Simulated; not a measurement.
# CaFe2P2: structure and electronic properties, part 3 of 4

Aim: for CaFe2P2, find the equilibrium cell and see whether it has a gap, which orbitals make up the states near it and how charge is shared.

DFT PBE, scalar-relativistic, plane waves, PAW. Earlier steps stand in the parts before.

### 4 The relaxation

input.yaml

```yaml
crystal:
  lattice:
    - [-1.913344619, 1.913344619, 4.9410287482]
    - [1.913344619, -1.913344619, 4.9410287482]
    - [1.913344619, 1.913344619, -4.9410287482]
  atoms:
    - { symbol: Ca, position: [0.0, 0.0, 0.0] }
    - { symbol: Fe, position: [0.75, 0.25, 0.5] }
    - { symbol: Fe, position: [0.25, 0.75, 0.5] }
    - { symbol: P, position: [0.3598366908, 0.3598366908, 0.0] }
    - { symbol: P, position: [0.6401633092, 0.6401633092, 0.0] }
basis:
  ecutwfc: 420
kpoints:
  mp_grid: { grid: [14, 14, 14] }
hamiltonian:
  xc: pbe
scf:
  occupations: { method: gaussian, width: 0.1 }
output:
  forces: true
  stress: true
  eigenvalues: true
relax:
  adjacent_minimum: "off"
  f_tol: 0.005
  max_steps: 80
  cell: { stress_tol: 0.05 }
```

On the command line:

```sh
> dft run input.yaml --threads 2 --pin off --max-ram 5120MiB --backend cpu --events-out ev --progress --plain --runs-dir out
```

Output:

```text
Warning: RAYON_NUM_THREADS=2 ignored (pool sized by the plan → 2); use --threads N
basis.fft_grid_basis auto: the FFT boxes are laid along the combinations [[1, 0, 1], [0, 1, 1], [0, 0, 1]] of the cell's own vectors, 3.827, 3.827 and 5.633 Å long. The dense box has 27×27×40 points. Along the cell's own vectors, as sized, it would have 40×40×40, 2.19 times as many. Of the 16 symmetry operations that the crystal satisfies within crystal.symmetry.tolerance (time reversal apart; of a slab, those that keep its plane) the dense box along the cell's own vectors carries 16, and the one as laid loses 12 of those. basis.fft_grid_basis: typed keeps the cell's own vectors: state it where this run's energies or levels are differenced outside the engine with another run's, or held beside a run that keeps those vectors.
Engine: dft, aarch64-unknown-linux-gnu
Pseudopotentials: kind: paw
Pseudopotential: Ca, paw, valence charge 10, recommended cutoff 420 eV (normal), Ca.paw
Pseudopotential: Fe, paw, valence charge 16, recommended cutoff 420 eV (normal), Fe.paw
Pseudopotential: P, paw, valence charge 5, recommended cutoff 420 eV (normal), P.paw
Functional definition: PBE
  parameter kappa = 0.804
  parameter beta = 0.06672455060314922
  exchange = pbe_x(kappa = kappa, mu = beta*pi^2/3)
  correlation = pbe_c(beta = beta)
Crystal: 5 atoms, lattice volume = 72.354 Å³
Basis set: ecut = 420 eV, 1405 PW (Γ), FFT grids on a1+a3, a2+a3, a3, exchange–correlation on 54×54×80 points (8 copies of the dense FFT grid, shifted against one another)
Bands: 32, of which v1, the nominal top of the filled ones, is band 26 counted from 1 (25 counted from 0)
Symmetry: 16 space group operations
Space group: I4/mmm (ITA 139), of the structure as read, at distance tolerance 4.2e-5 Å
k-points: 244 of 2744
Non-local potential: Ca, projectors of the file, l = 0: 3, l = 1: 2, l = 2: 2
Non-local potential: Fe, projectors of the file, l = 0: 3, l = 1: 2, l = 2: 3, l = 3: 1
Non-local potential: P, projectors of the file, l = 0: 2, l = 1: 2, l = 2: 2
PAW form: soft (Blöchl's): semilocal exchange-correlation on the pseudo side does not see the compensation charge
PAW one-centre angular grid: Ca, 110 points (default); XC on 64 Gauss nodes
PAW one-centre angular grid: Fe, 590 points (default); XC on 64 Gauss nodes
PAW one-centre angular grid: P, 110 points (default); XC on 64 Gauss nodes
Initial density: superposition of atomic densities (neutral atoms: chi_scale 0, normalization atom), corrected by the library's trained network
Initial wavefunctions: pseudopotential atomic-orbital guess
Functional: x = pbe(κ = 0.804, μ = 0.2195149727645171), c = pbe(β = 0.06672455060314922)
SCF iter   1: F=—  HF=-12293.521089 eV  |F-HF|=—  |Δ(HF+E_count)|=         —  Δρ=4.90e-3  dr2=1.64e-2  ethr=1.77e-3  ⟨swp⟩=7.5  Hψ=36650  notcnv=0
preconditioner: auto → Kerker (q_TF=auto, 2.582 Å⁻¹)  [metal: Δε(μ)=0.013 eV  Ē_g=9.349 eV  σ=0.100 eV  W_gap=0.07  n_scr=24 (ndim 8)  ℏωp=25.5 eV  f_vac=0.000  D(μ)=1.86/eV (n_scr^D=10)]
SCF iter   2: F=—  HF=-12293.520181 eV  |F-HF|=—  |Δ(HF+E_count)|=   9.08e-4  Δρ=1.20e-3  dr2=8.80e-4  ethr=3.16e-5  ⟨swp⟩=1.9  Hψ=10772  notcnv=0  defer=2
SCF iter   3: F=—  HF=-12293.520102 eV  |F-HF|=—  |Δ(HF+E_count)|=   7.91e-5  Δρ=6.91e-4  dr2=3.75e-4  ethr=1.69e-6  ⟨swp⟩=2.3  Hψ=10644  notcnv=0  defer=2
SCF iter   4: F=—  HF=-12293.520065 eV  |F-HF|=—  |Δ(HF+E_count)|=   3.75e-5  Δρ=1.36e-4  dr2=1.09e-5  ethr=7.21e-7  ⟨swp⟩=2.0  Hψ=10554  notcnv=0  defer=2
SCF iter   5: F=—  HF=-12293.520060 eV  |F-HF|=—  |Δ(HF+E_count)|=   4.83e-6  Δρ=4.08e-5  dr2=1.65e-6  ethr=2.09e-8  ⟨swp⟩=2.3  Hψ=10710  notcnv=0  defer=2
SCF iter   6: F=—  HF=-12293.520060 eV  |F-HF|=—  |Δ(HF+E_count)|=   7.78e-8  Δρ=1.42e-5  dr2=2.29e-7  ethr=3.17e-9  ⟨swp⟩=2.4  Hψ=11531  notcnv=0  defer=2
SCF iter   7: F=-12293.520060 eV  HF=-12293.520060 eV  |F-HF|=8.34e-9  |Δ(HF+E_count)|=   1.03e-8  Δρ=3.48e-6  dr2=1.71e-8  ethr=1.92e-10  ⟨swp⟩=8.5  Hψ=33752  notcnv=0
SCF 1 converged in 7 iterations: F = -12293.520060 eV  dr2 = 1.71e-8
relax step   1: F+E_penalty+E_count = -12293.52005977 eV  Δ(F+E_penalty+E_count) = +0.000e0 eV  max|allowed force component| = 1.364e-2 eV/Å  Δτ_max = 0.0000 Å  P = +0.153 GPa  Ω = 72.354 Å³  (7 SCF iters, dr2 threshold 1.00e-7 eV, accepted)
Crystal: 5 atoms, lattice volume = 72.521 Å³
Initial density: handed on by an earlier stage of this run
Initial wavefunctions: those handed on with the density
iter 1 solved again at ethr=2.70e-7 eV; its pass at ethr=3.10e-3 eV (dr2=1.40e-4 eV) is discarded
SCF iter   1: F=—  HF=-12293.520304 eV  |F-HF|=—  |Δ(HF+E_count)|=         —  Δρ=4.10e-4  dr2=1.10e-4  ethr=2.70e-7  ⟨swp⟩=2.7  Hψ=39889  notcnv=0
preconditioner: auto → Kerker (q_TF=auto, 2.581 Å⁻¹)  [metal: Δε(μ)=0.008 eV  Ē_g=9.344 eV  σ=0.100 eV  W_gap=0.04  n_scr=24 (ndim 8)  ℏωp=25.4 eV  f_vac=0.000  D(μ)=1.89/eV (n_scr^D=10)]
SCF iter   2: F=—  HF=-12293.520278 eV  |F-HF|=—  |Δ(HF+E_count)|=   2.65e-5  Δρ=1.67e-4  dr2=2.66e-5  ethr=2.12e-7  ⟨swp⟩=2.3  Hψ=9694  notcnv=0
SCF iter   3: F=—  HF=-12293.520270 eV  |F-HF|=—  |Δ(HF+E_count)|=   7.72e-6  Δρ=5.61e-5  dr2=4.03e-6  ethr=5.11e-8  ⟨swp⟩=2.1  Hψ=10430  notcnv=0
SCF iter   4: F=—  HF=-12293.520269 eV  |F-HF|=—  |Δ(HF+E_count)|=   1.25e-6  Δρ=2.60e-5  dr2=5.76e-7  ethr=7.75e-9  ⟨swp⟩=2.0  Hψ=10979  notcnv=0
iter 5 did not close the SCF: its close was put off for the readings that it lacked (scf_convergence_deferred on its scf_iter line)
SCF iter   5: F=-12293.520269 eV  HF=-12293.520269 eV  |F-HF|=6.62e-9  |Δ(HF+E_count)|=   4.16e-8  Δρ=6.62e-6  dr2=2.66e-8  ethr=1.11e-9  ⟨swp⟩=2.1  Hψ=9274  notcnv=0
SCF iter   6: F=-12293.520269 eV  HF=-12293.520269 eV  |F-HF|=3.62e-9  |Δ(HF+E_count)|=  1.91e-10  Δρ=3.43e-6  dr2=5.34e-9  ethr=5.12e-11  ⟨swp⟩=3.3  Hψ=28448  notcnv=0
SCF 2 converged in 6 iterations: F = -12293.520269 eV  dr2 = 5.34e-9
relax step   2: F+E_penalty+E_count = -12293.52026879 eV  Δ(F+E_penalty+E_count) = -2.090e-4 eV  max|allowed force component| = 1.556e-2 eV/Å  Δτ_max = 0.0023 Å  P = -0.000 GPa  Ω = 72.521 Å³  energy of the carried Pulay correction = -4.793e-5 eV  (6 SCF iters, dr2 threshold 2.18e-7 eV, accepted)
Crystal: 5 atoms, lattice volume = 72.638 Å³
Basis set: ecut = 420 eV, 1421 PW (Γ), FFT grids on a1+a3, a2+a3, a3, exchange–correlation on 54×54×80 points (8 copies of the dense FFT grid, shifted against one another)
iter 1 solved again at ethr=1.59e-7 eV; its pass at ethr=3.10e-3 eV (dr2=8.26e-5 eV) is discarded
SCF iter   1: F=—  HF=-12293.520346 eV  |F-HF|=—  |Δ(HF+E_count)|=         —  Δρ=3.13e-4  dr2=6.82e-5  ethr=1.59e-7  ⟨swp⟩=3.0  Hψ=40161  notcnv=0
preconditioner: auto → Kerker (q_TF=auto, 2.580 Å⁻¹)  [metal: Δε(μ)=0.004 eV  Ē_g=9.341 eV  σ=0.100 eV  W_gap=0.02  n_scr=24 (ndim 8)  ℏωp=25.4 eV  f_vac=0.000  D(μ)=1.89/eV (n_scr^D=10)]
SCF iter   2: F=—  HF=-12293.520332 eV  |F-HF|=—  |Δ(HF+E_count)|=   1.40e-5  Δρ=1.46e-4  dr2=2.00e-5  ethr=1.31e-7  ⟨swp⟩=2.3  Hψ=10307  notcnv=0
SCF iter   3: F=—  HF=-12293.520319 eV  |F-HF|=—  |Δ(HF+E_count)|=   1.30e-5  Δρ=4.51e-5  dr2=2.33e-6  ethr=3.85e-8  ⟨swp⟩=2.0  Hψ=10578  notcnv=0
SCF iter   4: F=—  HF=-12293.520320 eV  |F-HF|=—  |Δ(HF+E_count)|=   1.31e-6  Δρ=1.83e-5  dr2=2.92e-7  ethr=4.49e-9  ⟨swp⟩=2.0  Hψ=10901  notcnv=0
iter 5 did not close the SCF: its close was put off for the readings that it lacked (scf_convergence_deferred on its scf_iter line)
SCF iter   5: F=-12293.520320 eV  HF=-12293.520320 eV  |F-HF|=4.69e-9  |Δ(HF+E_count)|=   1.73e-8  Δρ=5.29e-6  dr2=1.74e-8  ethr=5.62e-10  ⟨swp⟩=2.3  Hψ=9767  notcnv=0
SCF iter   6: F=-12293.520320 eV  HF=-12293.520320 eV  |F-HF|=1.75e-9  |Δ(HF+E_count)|=  3.78e-10  Δρ=2.38e-6  dr2=2.75e-9  ethr=3.34e-11  ⟨swp⟩=3.7  Hψ=32687  notcnv=0
SCF 3 converged in 6 iterations: F = -12293.520320 eV  dr2 = 2.75e-9
relax step   3: F+E_penalty+E_count = -12293.52032022 eV  Δ(F+E_penalty+E_count) = -5.143e-5 eV  max|allowed force component| = 9.670e-3 eV/Å  Δτ_max = 0.0023 Å  P = -0.058 GPa  Ω = 72.638 Å³  energy of the carried Pulay correction = -8.180e-5 eV  (6 SCF iters, dr2 threshold 1.88e-8 eV, accepted)
iter 1 solved again at ethr=2.79e-9 eV; its pass at ethr=3.10e-3 eV (dr2=1.45e-6 eV) is discarded
SCF iter   1: F=—  HF=-12293.520337 eV  |F-HF|=—  |Δ(HF+E_count)|=         —  Δρ=5.37e-5  dr2=1.51e-6  ethr=2.79e-9  ⟨swp⟩=3.0  Hψ=41491  notcnv=0
preconditioner: auto → Kerker (q_TF=auto, 2.580 Å⁻¹)  [metal: Δε(μ)=0.006 eV  Ē_g=9.343 eV  σ=0.100 eV  W_gap=0.03  n_scr=24 (ndim 8)  ℏωp=25.4 eV  f_vac=0.000  D(μ)=1.88/eV (n_scr^D=10)]
SCF iter   2: F=—  HF=-12293.520330 eV  |F-HF|=—  |Δ(HF+E_count)|=   7.27e-6  Δρ=3.07e-5  dr2=5.94e-7  ethr=2.79e-9  ⟨swp⟩=1.0  Hψ=7810  notcnv=0
SCF iter   3: F=—  HF=-12293.520330 eV  |F-HF|=—  |Δ(HF+E_count)|=   1.53e-7  Δρ=5.80e-6  dr2=3.44e-8  ethr=1.14e-9  ⟨swp⟩=2.0  Hψ=10285  notcnv=0
iter 4 did not close the SCF: its close was put off for the readings that it lacked (scf_convergence_deferred on its scf_iter line)
SCF iter   4: F=-12293.520330 eV  HF=-12293.520330 eV  |F-HF|=1.10e-9  |Δ(HF+E_count)|=   9.32e-9  Δρ=2.54e-6  dr2=4.41e-9  ethr=6.61e-11  ⟨swp⟩=2.0  Hψ=10512  notcnv=0
iter 5 did not close the SCF: its close was put off for the readings that it lacked (scf_convergence_deferred on its scf_iter line)
SCF iter   5: F=-12293.520330 eV  HF=-12293.520330 eV  |F-HF|=1.09e-10  |Δ(HF+E_count)|=  2.36e-11  Δρ=8.26e-7  dr2=4.32e-10  ethr=8.49e-12  ⟨swp⟩=2.0  Hψ=10478  notcnv=0
SCF iter   6: F=-12293.520330 eV  HF=-12293.520330 eV  |F-HF|=1.04e-10  |Δ(HF+E_count)|=  2.91e-11  Δρ=3.66e-7  dr2=1.06e-10  ethr=1.00e-12  ⟨swp⟩=2.9  Hψ=29269  notcnv=0
SCF 4 converged in 6 iterations: F = -12293.520330 eV  dr2 = 1.06e-10
relax step   4: F+E_penalty+E_count = -12293.52032994 eV  Δ(F+E_penalty+E_count) = -9.716e-6 eV  max|allowed force component| = 1.296e-3 eV/Å  Δτ_max = 0.0007 Å  P = -0.012 GPa  Ω = 72.638 Å³  energy of the carried Pulay correction = -8.186e-5 eV  (6 SCF iters, dr2 threshold 1.15e-8 eV, accepted)
Initial wavefunctions: pseudopotential atomic-orbital guess (no wavefunctions were taken with the density)
iter 1 solved again at ethr=2.93e-6 eV; its pass at ethr=3.10e-3 eV (dr2=1.52e-3 eV) is discarded
SCF iter   1: F=—  HF=-12293.520198 eV  |F-HF|=—  |Δ(HF+E_count)|=         —  Δρ=2.34e-4  dr2=8.35e-7  ethr=2.93e-6  ⟨swp⟩=3.1  Hψ=53724  notcnv=0
eigensolver tolerance schedule: the retry pair's looser diagonalisation over-reported the residual by 1822.61 of it (diagonalisation noise at an unbounded share of the residual, at the tolerance the schedule requests for it); recorded, not acted on — ethr = c·dr2/N_el stays at c = 1.0e-1
SCF iter   2: F=—  HF=-12293.520352 eV  |F-HF|=—  |Δ(HF+E_count)|=   1.53e-4  Δρ=1.19e-4  dr2=2.22e-7  ethr=1.61e-9  ⟨swp⟩=2.6  Hψ=14845  notcnv=0
SCF iter   3: F=—  HF=-12293.520407 eV  |F-HF|=—  |Δ(HF+E_count)|=   5.57e-5  Δρ=4.39e-6  dr2=3.97e-9  ethr=4.28e-10  ⟨swp⟩=2.3  Hψ=11982  notcnv=0
SCF iter   4: F=—  HF=-12293.520407 eV  |F-HF|=—  |Δ(HF+E_count)|=   3.56e-8  Δρ=5.01e-7  dr2=1.35e-10  ethr=7.63e-12  ⟨swp⟩=2.1  Hψ=10439  notcnv=0
iter 5 did not close the SCF: its close was put off for the readings that it lacked (scf_convergence_deferred on its scf_iter line)
SCF iter   5: F=-12293.520407 eV  HF=-12293.520407 eV  |F-HF|=2.18e-11  |Δ(HF+E_count)|=  8.37e-11  Δρ=1.96e-7  dr2=3.32e-11  ethr=1.00e-12  ⟨swp⟩=1.0  Hψ=7811  notcnv=0
SCF iter   6: F=-12293.520407 eV  HF=-12293.520407 eV  |F-HF|=5.46e-12  |Δ(HF+E_count)|=  3.46e-11  Δρ=4.96e-8  dr2=3.58e-12  ethr=1.00e-12  ⟨swp⟩=4.4  Hψ=32273  notcnv=0
SCF 5 converged in 6 iterations: F = -12293.520407 eV  dr2 = 3.58e-12
relax step   5: F+E_penalty+E_count = -12293.52040738 eV  Δ(F+E_penalty+E_count) = -7.744e-5 eV  max|allowed force component| = 1.334e-3 eV/Å  Δτ_max = 0.0000 Å  P = -0.010 GPa  Ω = 72.638 Å³  stress off target by 1.12e-2 GPa  SCF on the basis re-selected at this cell (its energy is not comparable with the rows above)  (6 SCF iters)
basis re-selected at this cell: Δ(F+E_penalty+E_count) = -7.744e-5 eV, ΔP = +0.002 GPa vs the last step (what re-selecting the basis moved, of the pressure what is left beyond the Pulay correction that the steps carried, after the strain that the cell walked since its last selection, with what the two solves' SCF thresholds leave and, on support functions, any second-order correction that the steps lacked; it is no measure of the basis error at this ecutwfc). This SCF's stress stands 1.12e-2 GPa from its target on what of the cell is left free (relax.cell.stress_tol is 5.00e-2 GPa) and its largest allowed force component is 1.33e-3 eV/Å (relax.f_tol is 5.00e-3 eV/Å): within both
SCF converged after 6 iterations
Free energy (F): -12293.520407 eV
Harris-Foulkes:  -12293.520407 eV  (|F-HF|=5.46e-12)
Internal energy: -12293.510985 eV  (E = F + TS)
E sigma→0 (E₀):  -12293.515696 eV
Entropy (-TS):   -0.009422 eV (-1.884 meV/atom)
Fermi energy:    13.369627 eV
--- Per-component energies (eV) ---
  E_band       = -608.095718
  E_kinetic    = 1142.956897
  E_local      = -6941.819660  (includes V_loc(G=0)·N_el)
  E_nonlocal   = 558.656048
  E_hartree    = 2956.231664
  E_xc         = -503.731367
  E_vxc        = -606.842659  (∫ρ·V_xc dr)
  E_paw        = -4726.863060  (= ΣΔE_a)
  E_vpaw       = -673.511477  (= ΣTr[D̂ρ^β])
  E_aug_tail   = 0.001701  (compensation charges beyond the density's cutoff)
  E_ewald      = -4778.943209
  E_smearing   = -0.009422  (= −TS)
  E_closure    = -0.000000  (closes the sum)
  Σ components = -12293.520407   (vs F -12293.520407, Δ=0.00e0)
--- Forces (eV/Å), atoms counted from 1 ---
  atom   1  Ca     0.00000000     0.00000000    -0.00000000
  atom   2  Fe    -0.00000000     0.00000000     0.00000000
  atom   3  Fe    -0.00000000     0.00000000     0.00000000
  atom   4  P      0.00000000     0.00000000    -0.00133392
  atom   5  P      0.00000000     0.00000000     0.00133392
  max |Σ_I F_I| component: 4.51e-17 eV/Å
--- Stress (GPa, compression-positive) ---
       -0.011211       0.000000      -0.000000
        0.000000      -0.011211      -0.000000
       -0.000000      -0.000000      -0.007245
  P = ⅓ Tr σ = -0.0099 GPa (-0.099 kbar)
--- Band table (eV; the first three rows and the last of 244) ---
  k-point 0: bands = ["-73.3425", "-73.3208", "-39.5817", "-39.5817", "-39.4729", "-39.4729", "-39.2925", "-39.2673", "-27.1313", "-8.1866", "-8.1866", "-8.1800", "0.2487", "3.1386", "6.9768", "9.2520", "9.2520", "9.5049", "10.0639", "10.0639", "10.3924", "12.5380", "12.6507", "12.9353", "13.1500", "13.1500", "13.9278", "14.2117", "15.6891", "15.6891", "17.2335", "17.6653"]
  k-point 1: bands = ["-73.3419", "-73.3213", "-39.5824", "-39.5758", "-39.4791", "-39.4724", "-39.2919", "-39.2679", "-27.1305", "-8.1943", "-8.1918", "-8.1783", "0.3318", "3.1320", "7.0522", "9.0930", "9.2626", "9.5554", "9.8694", "10.0884", "10.4590", "12.4930", "12.6454", "12.8596", "13.0646", "13.0729", "14.0068", "14.0599", "15.3191", "15.9946", "17.4147", "17.9205"]
  k-point 2: bands = ["-73.3405", "-73.3229", "-39.5845", "-39.5592", "-39.4964", "-39.4708", "-39.2901", "-39.2696", "-27.1284", "-8.2145", "-8.2063", "-8.1733", "0.5679", "3.1173", "7.2403", "8.7459", "9.2915", "9.3710", "9.7048", "10.1388", "10.6028", "12.4093", "12.5878", "12.6801", "12.8740", "12.8771", "13.7850", "14.1329", "14.7939", "16.6709", "17.5524", "17.5642"]
  k-point 243: bands = ["-73.3425", "-73.3208", "-39.5817", "-39.5817", "-39.4729", "-39.4729", "-39.2926", "-39.2673", "-27.1308", "-8.1997", "-8.1862", "-8.1862", "1.1350", "1.7197", "7.5582", "9.3701", "9.3701", "9.8138", "9.8138", "9.9528", "10.4184", "11.8054", "12.9740", "13.3311", "13.3311", "13.6421", "13.9278", "14.9625", "15.4019", "16.6927", "16.6927", "17.2306"]
--- Relaxed structure (4 steps of the walk, 4 accepted, 1 SCFs on fresh bases) ---
  F+E_penalty+E_count = -12293.52040738 eV   max|allowed force component| = 1.334e-3 eV/Å   (the final SCF, on the basis selected at the relaxed cell)
  cell:  # Å, volume = 72.6385 Å³
    - [-1.9129246873455774, 1.9129246873455774, 4.962619872515751]
    - [1.9129246873455774, -1.9129246873455774, 4.962619872515751]
    - [1.9129246873455774, 1.9129246873455774, -4.962619872515751]
  atoms:
    - { symbol: Ca, position: [6.281072957516213e-36, -2.454536780028388e-35, -1.887333107620414e-35] }
    - { symbol: Fe, position: [0.75, 0.25, 0.5] }
    - { symbol: Fe, position: [0.25, 0.75, 0.5] }
    - { symbol: P, position: [0.3593054875322021, 0.3593054875322021, -3.5548824049811725e-35] }
    - { symbol: P, position: [0.640694512467798, 0.640694512467798, -4.711141097044198e-35] }
```

Wall time 78 s (2 threads of Arm Neoverse V1, shared host); peak memory 0.69 GiB.

The steps of the relaxation:

```csv
step,energy from step 1 (eV/cell),largest force component (eV/Å),pressure (GPa),volume (Å³)
1,0.0000,0.0136,0.15,72.35
2,-0.0002,0.0156,0.00,72.52
3,-0.0003,0.0097,-0.06,72.64
4,-0.0003,0.0013,-0.01,72.64
5,-0.0003,0.0013,-0.01,72.64
```

Step 1 is the start. Step 5 repeats the geometry before it on a plane-wave basis chosen anew for that cell, so its energy need not be comparable with the rows above.

Lengths and angles in the start's conventional setting:

|  | before | after | change |
| --- | --- | --- | --- |
| a (Å) | 3.827 | 3.826 | 0.0 % |
| b (Å) | 3.827 | 3.826 | 0.0 % |
| c (Å) | 9.882 | 9.925 | +0.4 % |
| volume (Å³/atom) | 14.47 | 14.53 | +0.4 % |
| shortest distance (Å) | 2.200 | 2.199 | 0.0 % |
| space group (0.01 Å) | I4/mmm | I4/mmm | same |

The run keeps the 16 symmetry operations of the start, so it could not have lowered the symmetry.

(Continued in part 4 of 4.)
